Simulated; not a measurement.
# Zr: stress in a strained cell

Zr is deformed so: equal xx and yy strain of -2 %. What stress and forces result, by LAPW, PAW and all-electron datasets made for the crystal?

Program: an electronic-structure code. Level of theory: DFT LDA, scalar-relativistic. These are calculated values, not measurements.

## (1) The starting structure

The structure is cubic, space group Im-3m (No. 229). Conventional cell: a = 3.620 Å, b = 3.620 Å, c = 3.620 Å, α = 90.00°, β = 90.00°, γ = 90.00°. Zr (site symmetry m-3m) has 8 Zr at 3.14 Å as nearest neighbours.

As a file:

```xyz
1
Lattice="-1.8100 1.8100 1.8100 1.8100 -1.8100 1.8100 1.8100 1.8100 -1.8100" Properties=species:S:1:pos:R:3 pbc="T T T"
Zr    0.0000    0.0000    0.0000
```

## (2) After the deformation

Space group Im-3m before, I4/mmm after.

## (3) Full-potential LAPW

Contents of input.yaml:

```yaml
crystal:
  lattice:
    - [-1.7738, 1.7738, 1.81]
    - [1.7738, -1.7738, 1.81]
    - [1.7738, 1.7738, -1.81]
  atoms:
    - { symbol: Zr, position: [0.0, 0.0, 0.0] }
kpoints:
  mp_grid: { grid: [16, 16, 16] }
  band_path:
    path:
      - [0.0, 0.0, 0.0]
      - [0.0, 0.0, 0.5]
      - [0.25, 0.25, 0.25]
      - [0.0, 0.5, 0.0]
      - [0.0, 0.0, 0.0]
      - [0.5, 0.5, -0.5]
      - [0.4901, 0.5099, -0.4901]
      - [-0.4901, 0.4901, 0.4901]
      - [0.0, 0.0, 0.0]
    npoints: 5
scf:
  occupations: { method: fermi_dirac, width: 0.03 }
hamiltonian:
  xc: lda
  pseudopotentials: { kind: all_electron, lapw: { basis_error: 0.0005 } }
output:
  forces: true
  stress: true
  eigenvalues: true
```

Run with:

```bash
dft run input.yaml --threads 1 --pin off --max-ram 3072MiB --backend cpu --events-out ev --progress --plain --runs-dir out
```

The log of the run (excerpt; [...] marks lines left out):

```text
LAPW: plane waves up to 7.179 Å⁻¹, error target 5.0e-4 eV per atom; small_component_spin mean_spin; Zr in spheres of 1.547 Å, 28 of its electrons in bands, Dirac shells []
[...]
Pseudopotentials: kind: all_electron
Pseudopotential: Zr, LAPW, valence charge 28, Koelling and Harmon's equation, gaussian nucleus
Functional definition: SPW92
[...]
Crystal: 1 atoms, lattice volume = 22.780 Å³
Basis set: ecut = 196.35156490307932 eV, 141 PW (Γ), exchange–correlation at level 2
Bands: 18, of which v1, the nominal top of the filled ones, is band 14 counted from 1 (13 counted from 0)
Symmetry: 16 space group operations
Space group: I4/mmm (ITA 139), of the structure as read, at distance tolerance 2.8e-5 Å
k-points: 349 of 4096
[...]
SCF iter   1: F=—  HF=-97820.854080 eV  |F-HF|=—  |Δ(HF+E_count)|=         —  Δρ=1.28e-2  dr2=3.22e-2  ethr=1.13e-4  ⟨swp⟩=3.0  Hψ=40821  notcnv=0
[...]
SCF iter   7: F=-97820.789852 eV  HF=-97820.789852 eV  |F-HF|=1.60e-10  |Δ(HF+E_count)|=   6.47e-8  Δρ=7.95e-6  dr2=8.65e-9  ethr=4.99e-9  ⟨swp⟩=2.0  Hψ=18573  notcnv=0
[...]
NSCF: frozen V_eff on 41 k-points
SCF converged after 7 iterations
Free energy (F): -97820.789852 eV
[...]
E sigma→0 (E₀):  -97820.787047 eV
Entropy (-TS):   -0.005610 eV (-5.610 meV/atom)
Fermi energy:    15.606905 eV
[...]
--- Forces (eV/Å), atoms counted from 1 ---
  atom   1  Zr     0.00000000     0.00000000    -0.00000000
[...]
--- Stress (GPa, compression-positive) ---
       -6.755199       0.000000       0.000000
        0.000000      -6.755199      -0.000000
        0.000000      -0.000000      -6.424940
  P = ⅓ Tr σ = -6.6451 GPa (-66.451 kbar)
--- Band table (eV; the first three rows and the last of 349) ---
  k-point 0: bands = ["-294.9875", "-294.9875", "-294.9859", "-152.7984", "-152.7977", "-152.7957", "-152.7938", "-152.7938", "-32.6949", "-10.2177", "-10.2177", "-10.2169", "10.2153", "16.6446", "16.6446", "16.8418", "19.1163", "19.3868"]
[...]
```

Run time: 27 s. Hardware: 1 thread of Arm Neoverse V2, shared host; peak memory 0.46 GiB.

Read from it: pressure -6.65 GPa; no gap.

## (4) PAW on the default files

Contents of input.yaml:

```yaml
crystal:
  lattice:
    - [-1.7738, 1.7738, 1.81]
    - [1.7738, -1.7738, 1.81]
    - [1.7738, 1.7738, -1.81]
  atoms:
    - { symbol: Zr, position: [0.0, 0.0, 0.0] }
kpoints:
  mp_grid: { grid: [16, 16, 16] }
scf:
  occupations: { method: fermi_dirac, width: 0.03 }
hamiltonian:
  xc: lda
  pseudopotentials: { kind: paw }
output:
  forces: true
  stress: true
  eigenvalues: true
  efg: { contact_densities: true }
```

Run with:

```bash
dft run input.yaml --threads 1 --pin off --max-ram 3072MiB --backend cpu --events-out ev --progress --plain --runs-dir out
```

The log of the run (excerpt; [...] marks lines left out):

```text
Zr: output.efg is read without spin–orbit coupling, which moves field gradients at and beside such atoms by some per cent and up to a factor of two; PAW files take it under magnetization.noncollinear and magnetization.spin_orbit
[...]
Pseudopotentials: kind: paw
Pseudopotential: Zr, paw, valence charge 12, recommended cutoff 420 eV (normal)
[... 1 set-up line as earlier in the session ...]
[...]
Crystal: 1 atoms, lattice volume = 22.780 Å³
Basis set: ecut = 420 eV, 431 PW (Γ)
Bands: 10, of which v1, the nominal top of the filled ones, is band 6 counted from 1 (5 counted from 0)
[... 2 set-up lines as earlier in the session ...]
k-points: 349 of 4096
[...]
SCF iter   1: F=—  HF=-4077.384517 eV  |F-HF|=—  |Δ(HF+E_count)|=         —  Δρ=5.56e-3  dr2=4.08e-3  ethr=1.77e-3  ⟨swp⟩=5.1  Hψ=19769  notcnv=0
[...]
SCF converged after 6 iterations
Free energy (F): -4077.383697 eV
[...]
E sigma→0 (E₀):  -4077.380890 eV
Entropy (-TS):   -0.005614 eV (-5.614 meV/atom)
Fermi energy:    13.797363 eV
[...]
--- Forces (eV/Å), atoms counted from 1 ---
  atom   1  Zr     0.00000000     0.00000000     0.00000000
[...]
--- Stress (GPa, compression-positive) ---
       -6.779201       0.000000      -0.000000
        0.000000      -6.779201      -0.000000
        0.000000      -0.000000      -6.447587
  P = ⅓ Tr σ = -6.6687 GPa (-66.687 kbar)
--- PAW observables at the nuclei: V_zz in 10²¹ V/m², potentials from the cell's mean, atoms counted from 1 ---
  atom   1  Zr V_zz =    -0.113527   η = 0.0000   by run symmetry: allowed
            electrostatic potential = -5928.979813 V   contact ρ = 488391.000363 e/Å³
--- Band table (eV; the first three rows and the last of 349) ---
  k-point 0: bands = ["-34.5119", "-12.0333", "-12.0333", "-12.0325", "8.4058", "14.8352", "14.8352", "15.0324", "17.3061", "17.5765"]
[...]
```

Wall time 5 s (1 thread of Arm Neoverse V2, shared host); peak memory 0.39 GiB.

Result: pressure -6.67 GPa; no gap; Vzz Zr -0.11 (η = 0.00) (10²¹ V/m²).

## (5) Datasets made for this crystal

input.yaml, as its differences from that of step 4:

```diff
@@ -13,3 +13,3 @@
   xc: lda
-  pseudopotentials: { kind: paw }
+  pseudopotentials: { kind: all_electron, datasets: crystal }
 output:
```

Run with:

```bash
dft run input.yaml --threads 1 --pin off --max-ram 3072MiB --backend cpu --events-out ev --progress --plain --runs-dir out
```

The log of the run (excerpt; [...] marks lines left out):

```text
[...]
band count auto-derived: 11 (N_el = 12.0; filled up to band 6; 10 by the electrons, moments and atoms)
Zr: output.efg is read without spin–orbit coupling, which moves field gradients at and beside such atoms by some per cent and up to a factor of two; PAW files take it under magnetization.noncollinear and magnetization.spin_orbit
[...]
[... 1 set-up line as earlier in the session ...]
Pseudopotential: Zr, paw, valence charge 12, recommended cutoff 240 eV (normal), Koelling and Harmon's equation, gaussian nucleus
[... 1 set-up line as earlier in the session ...]
[...]
Crystal: 1 atoms, lattice volume = 22.780 Å³
Basis set: ecut = 240 eV, 201 PW (Γ)
Bands: 11, of which v1, the nominal top of the filled ones, is band 6 counted from 1 (5 counted from 0)
[... 2 set-up lines as earlier in the session ...]
k-points: 349 of 4096
[...]
In the spheres:  the bands' charges fall short by 2.4e-6 e at most (sound up to 1e-3)
Fermi energy:    15.606943 eV
[...]
  The terms above E_closure are by the made datasets' own strengths, without shells solved beside the bands.
--- Forces (eV/Å), atoms counted from 1 ---
  atom   1  Zr     0.00000000     0.00000000    -0.00000000
[...]
--- Stress (GPa, compression-positive) ---
       -6.754951       0.000000       0.000000
        0.000000      -6.754951       0.000000
        0.000000       0.000000      -6.424593
  P = ⅓ Tr σ = -6.6448 GPa (-66.448 kbar)
--- PAW observables at the nuclei: V_zz in 10²¹ V/m², potentials from the cell's mean, atoms counted from 1 ---
  atom   1  Zr V_zz =    -0.113178   η = 0.0000   by run symmetry: allowed
            electrostatic potential = -5924.897510 V   contact ρ = 488447.901793 e/Å³
--- Band table (eV; the first three rows and the last of 349) ---
  k-point 0: bands = ["-32.6947", "-10.2175", "-10.2175", "-10.2167", "10.2153", "16.6446", "16.6446", "16.8419", "19.1164"]
[...]
```

Wall time 12 s (1 thread of Arm Neoverse V2, shared host); peak memory 0.43 GiB.

This run gives: pressure -6.64 GPa; no gap; Vzz Zr -0.11 (η = 0.00) (10²¹ V/m²).

## (6) Stress and forces compared

Stress (GPa, compression positive):

| method | xx | yy | zz | yz | xz | xy |
| --- | --- | --- | --- | --- | --- | --- |
| LAPW | -6.76 | -6.76 | -6.42 | 0.00 | 0.00 | 0.00 |
| PAW | -6.78 | -6.78 | -6.45 | 0.00 | 0.00 | 0.00 |
| crystal datasets | -6.75 | -6.75 | -6.42 | 0.00 | 0.00 | 0.00 |

| method | pressure (GPa) | Vzz Zr (10²¹ V/m²) | SCF cycles, all passes |
| --- | --- | --- | --- |
| LAPW | -6.65 | – | 7 |
| PAW | -6.67 | -0.11 | 6 |
| crystal datasets | -6.64 | -0.11 | 6 |

## (7) Summary of results

| quantity | value |
| --- | --- |
| pressure | LAPW -6.65, PAW -6.67, crystal datasets -6.64 GPa |
| largest shear or deviatoric stress (LAPW) | 0.22 GPa |

What this shows: The largest part of the stress beyond the pressure is 0.22 GPa in size, in the zz component. No run of the undeformed cell stands beside it, so the pressure holds what the given cell had before the change. PAW: stress within 0.02 GPa of LAPW. Crystal datasets: stress within 0.01 GPa of LAPW.
